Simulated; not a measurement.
The system is CoMo.

```
Mo Co
1.0
     2.69493    0.00000    0.00000
    -1.34746    2.33388    0.00000
     0.00000    0.00000    4.18362
Mo Co
1 1
Direct
  0.33333 0.66667 0.00000
  0.66667 0.33333 0.50000
```

The cell comes from a database or a generator and needn't be the stable form of this composition.

| Item | Value |
| --- | --- |
| Program | unnamed code |
| Task | single point |
| Functional | PBEsol |
| Potentials or basis | built-in PAW |
| Cutoff | 420 eV (not typed: the program's choice for these potentials) |
| k mesh | 11 × 11 × 7 |
| Occupations | fermi-dirac, width 0.05 eV |
| Spin | collinear spin, ferromagnetic start |
| Starting moments | [1.0, 2.0] μB |

On this cell: pressure -6.9 GPa; largest force under 0.003 eV/Å; net moment 0.51 μB per cell; site moments Mo -0.04; Co +0.59 μB; band gap on the k mesh none (metal or under the smearing width).

The same run follows on a disturbed copy (atoms moved at random, drawn with an rms of 0.05 Å):

```
Mo Co
1.0
     2.69493    0.00000    0.00000
    -1.34746    2.33388    0.00000
     0.00000    0.00000    4.18362
Mo Co
1 1
Direct
  0.33825 0.67769 0.99618
  0.64825 0.33124 0.49590
```

Question: What does the disturbed cell give?

Answer: The energy (extrapolated to zero smearing) moves by +2.5 meV/atom; pressure -6.9 GPa; largest force 0.181 eV/Å; net moment 0.52 μB per cell; site moments Mo -0.04; Co +0.60 μB; band gap on the k mesh none (metal or under the smearing width).

Forces on the atoms (eV/Å):
```
Mo  -0.150 -0.102 -0.008
Co   0.150  0.102  0.008
```

Stress tensor (GPa, compression positive):
```
-8.05 -0.75  0.00
-0.75 -7.06  0.00
 0.00  0.00 -5.45
```

Caveats: the PAW data sets come from PBE, with cores solved anew for the run's functional, which leaves a small shift of forces and pressure.

Cost: of two timed runs behind this (PBEsol single point; inputs of 2 atoms), the shorter took 24 s of wall time and the longer 81 s, on one thread of Intel Xeon at 2.3 GHz. Launch command: `dft run input.yaml --threads 1 --pin off --max-ram 3584MiB --backend cpu --events-out ev --progress --plain --runs-dir out`. The hosts were shared, and the program was a development build.
